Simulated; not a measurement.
# Mo2C: further runs on a relaxed guess, part 3 of 3

This session takes a relaxed cell of Mo2C and sets out to see whether it has a gap, which orbitals make up the states near it and how charge is shared, tighten the relaxation and test it by its phonons.

DFT PBE, scalar-relativistic, plane waves, PAW. The steps go on from the part before.

**5. Changing settings: ecutwfc 350 eV, pseudopotentials.kind paw, pseudopotentials.source jth, occupations.method cold**

Contents of input.yaml:

```yaml
crystal:
  lattice:
    - [1.4953853344, 0.8633611254, 4.8309888736]
    - [-1.4953853344, 0.8633611254, 4.8309888736]
    - [0.0, -1.7267222507, 4.8309888736]
  atoms:
    - { symbol: Mo, position: [0.7513808775, 0.7513808775, 0.7513808775] }
    - { symbol: Mo, position: [0.2486191225, 0.2486191225, 0.2486191225] }
    - { symbol: C, position: [0.0, 0.0, 0.0] }
basis:
  ecutwfc: "350 eV"
kpoints:
  mp_grid: { grid: [18, 18, 18] }
hamiltonian:
  xc: pbe
  pseudopotentials: { kind: paw, source: jth }
scf:
  occupations: { method: cold, width: 0.15 }
output:
  forces: true
  eigenvalues: true
  stress: true
relax:
  adjacent_minimum: "off"
  f_tol: 0.001
  max_steps: 60
  cell: { stress_tol: 0.01 }
```

Started as:

```
> dft run input.yaml --threads 1 --pin off --max-ram 2048MiB --backend cpu --events-out ev --progress --plain --runs-dir out
```

The log of the run, shortened:

```text
Warning: basis.ecutwfc = 350 eV is below the records' recommended 1800 eV, and the density's cutoff is lower with it unless basis.ecutrho_ratio is high enough to keep the records' density cutoff: compare with a run at a higher cutoff
Warning: <dir> the checks of this Mo dataset prove no rule for summing its radial tables, as where they were carried onto another mesh than they were made on, and Gregory's rule is taken, under which a leading mesh point left out moves its sums only by what lay on the interval it spanned. [...]
Warning: <dir> the checks of this C dataset prove no rule for summing its radial tables, as where they were carried onto another mesh than they were made on, and Gregory's rule is taken, under which a leading mesh point left out moves its sums only by what lay on the interval it spanned. [...]
Warning: RAYON_NUM_THREADS=1 ignored (pool sized by the plan → 1); use --threads N
[...]
  k-point 0: bands = ["-41.9198", "-41.7881", "-16.4214", "-15.6956", "-15.6956", "-15.5872", "-15.5872", "-15.5181", "6.5221", "12.4371", "14.8505", "14.8505", "16.8343", "17.8257", "17.8257", "18.0474", "19.7997", "19.7997", "21.2876", "21.2876"]
[...]
--- Relaxed structure (5 steps of the walk, 4 accepted, 2 SCFs on fresh bases) ---
  F+E_penalty+E_count = -10153.59943872 eV   max|allowed force component| = 1.170e-5 eV/Å   (the final SCF, on the basis selected at the relaxed cell)
  cell:  # Å, volume = 37.4614 Å³
    - [1.495959962072129, 0.8636928868159169, 4.832295517260206]
    - [-1.495959962072129, 0.8636928868159169, 4.832295517260206]
    - [6.628155782101617e-35, -1.7273857735818203, 4.832295517269145]
  atoms:
    - { symbol: Mo, position: [0.7513971922412876, 0.7513971922412876, 0.7513971922412873] }
    - { symbol: Mo, position: [0.24860280775871246, 0.24860280775871246, 0.24860280775871238] }
    - { symbol: C, position: [9.351106305833655e-22, 9.351106305833798e-22, 9.351106306390036e-22] }
```

Wall time 1.9 min (1 thread of Arm Neoverse V2, shared host); peak memory 0.53 GiB.

```csv
run,ending,energy change,pressure (GPa),gap (eV),force (eV/Å),cycles,time
step 4,converged,-,0.0,0.00,0.00,34,1.8 min
variant,converged,not comparable,0.0,0.00,0.00,41,1.9 min
```

After a change of potentials the difference of the totals has no physical meaning. The cutoff is under what these potentials recommend, as the log warns, so basis error is mixed in.

**6. Zone-centre modes**

Contents of input.yaml:

```yaml
crystal:
  lattice:
    - [1.4960007274, 0.8637164227, 4.8299163961]
    - [-1.4960007274, 0.8637164227, 4.8299163961]
    - [0.0, -1.7274328454, 4.8299163961]
  atoms:
    - { symbol: Mo, position: [0.751527358, 0.751527358, 0.751527358] }
    - { symbol: Mo, position: [0.248472642, 0.248472642, 0.248472642] }
    - { symbol: C, position: [0.0, 0.0, 0.0] }
basis:
  ecutwfc: 420
kpoints:
  mp_grid: { grid: [18, 18, 18] }
hamiltonian:
  xc: pbe
scf:
  occupations: { method: fermi_dirac, width: 0.15 }
output:
  eigenvalues: true
phonons:
  method: dfpt
  eigenvectors: true
```

Started as:

```
> dft run input.yaml --threads 1 --pin off --max-ram 2048MiB --backend cpu --events-out ev --progress --plain --runs-dir out
```

The log of the run:

```text
Warning: RAYON_NUM_THREADS=1 ignored (pool sized by the plan → 1); use --threads N
band count auto-derived: 21 (N_el = 32.0; filled up to band 16; 20 by the electrons, moments and atoms)
[... 9 set-up lines as earlier in the session ...]
Crystal: 3 atoms, lattice volume = 37.445 Å³
Basis set: ecut = 420 eV, 707 PW (Γ), exchange–correlation on 72×72×72 points (8 copies of the dense FFT grid, shifted against one another)
Bands: 21, of which v1, the nominal top of the filled ones, is band 16 counted from 1 (15 counted from 0)
[... 1 set-up line as earlier in the session ...]
k-points: 1550 of 5832 (irreducible under 2 space group operations, time reversal used)
[... 8 set-up lines as earlier in the session ...]
SCF iter   1: F=—  HF=-10163.267196 eV  |F-HF|=—  |Δ(HF+E_count)|=         —  Δρ=8.80e-3  dr2=1.74e-2  ethr=1.77e-3  ⟨swp⟩=5.0  Hψ=147083  notcnv=0
preconditioner: auto → Kerker (q_TF=auto, 2.658 Å⁻¹)  [metal: Δε(μ)=0.002 eV  Ē_g=6.833 eV  σ=0.150 eV  W_gap=0.00  n_scr=16 (ndim 8)  ℏωp=24.3 eV  f_vac=0.000  D(μ)=1.74/eV (n_scr^D=16)]
SCF iter   2: F=—  HF=-10163.266014 eV  |F-HF|=—  |Δ(HF+E_count)|=   1.18e-3  Δρ=4.79e-3  dr2=4.79e-3  ethr=5.44e-5  ⟨swp⟩=1.1  Hψ=45174  notcnv=0
SCF iter   3: F=—  HF=-10163.265929 eV  |F-HF|=—  |Δ(HF+E_count)|=   8.59e-5  Δρ=5.50e-4  dr2=6.67e-5  ethr=1.50e-5  ⟨swp⟩=2.2  Hψ=40707  notcnv=0
SCF iter   4: F=—  HF=-10163.265932 eV  |F-HF|=—  |Δ(HF+E_count)|=   3.27e-6  Δρ=8.15e-5  dr2=1.32e-6  ethr=2.09e-7  ⟨swp⟩=2.3  Hψ=44598  notcnv=0
SCF iter   5: F=—  HF=-10163.265932 eV  |F-HF|=—  |Δ(HF+E_count)|=   5.56e-7  Δρ=1.79e-5  dr2=9.95e-8  ethr=4.13e-9  ⟨swp⟩=2.8  Hψ=63599  notcnv=0
SCF iter   6: F=—  HF=-10163.265932 eV  |F-HF|=—  |Δ(HF+E_count)|=   1.46e-9  Δρ=3.84e-6  dr2=4.39e-9  ethr=3.11e-10  ⟨swp⟩=2.7  Hψ=48020  notcnv=0
SCF iter   7: F=—  HF=-10163.265932 eV  |F-HF|=—  |Δ(HF+E_count)|=  1.22e-10  Δρ=6.38e-7  dr2=1.15e-10  ethr=1.37e-11  ⟨swp⟩=2.5  Hψ=49632  notcnv=0
SCF iter   8: F=-10163.265932 eV  HF=-10163.265932 eV  |F-HF|=3.64e-12  |Δ(HF+E_count)|=  5.46e-12  Δρ=1.09e-7  dr2=3.96e-12  ethr=1.00e-12  ⟨swp⟩=6.0  Hψ=138320  notcnv=0
SCF 1 converged in 8 iterations: F = -10163.265932 eV  dr2 = 3.96e-12
DFPT response loops at Γ: preconditioner auto → Kerker (q_TF=auto, 2.658 Å⁻¹) (partly filled bands, converged f_vac=0.000); β = 1.00, the filter's whole step (`scf.mixing.beta` (0.50) is not read by the response loops under this deck's `scf.mixing.preconditioner`; to damp them name `kerker` or `kerker_dos`, under which they read `scf.mixing.beta`, and type it under 1.00, their step now; both keys bind the ground state too); Broyden in place of MSR1
the response loops of the zone centre start from zero, take more passes and end by a threshold: the memory limit or budget leaves too little room for the subspace of the ground state's own states beside the solves, or none could be made (phonons.method)
```

Run time: 5.7 min. Hardware: 1 thread of Arm Neoverse V2, shared host.

The run hit its time limit, so its numbers aren't used.

**7. Summary of results**

The summary covers parts 1 to 3.

| quantity | value |
| --- | --- |
| gap | none (metal) |
| states at the Fermi level | 1.54 per eV per cell |
| Bader charges | Mo +0.70, C -1.40 e |

It comes out metallic. Of the projected weight within 0.25 eV of the Fermi level, the largest part is Mo 4d (92 %). Bader charges reach 1.4 e, so charge transfer in this metal is strong.
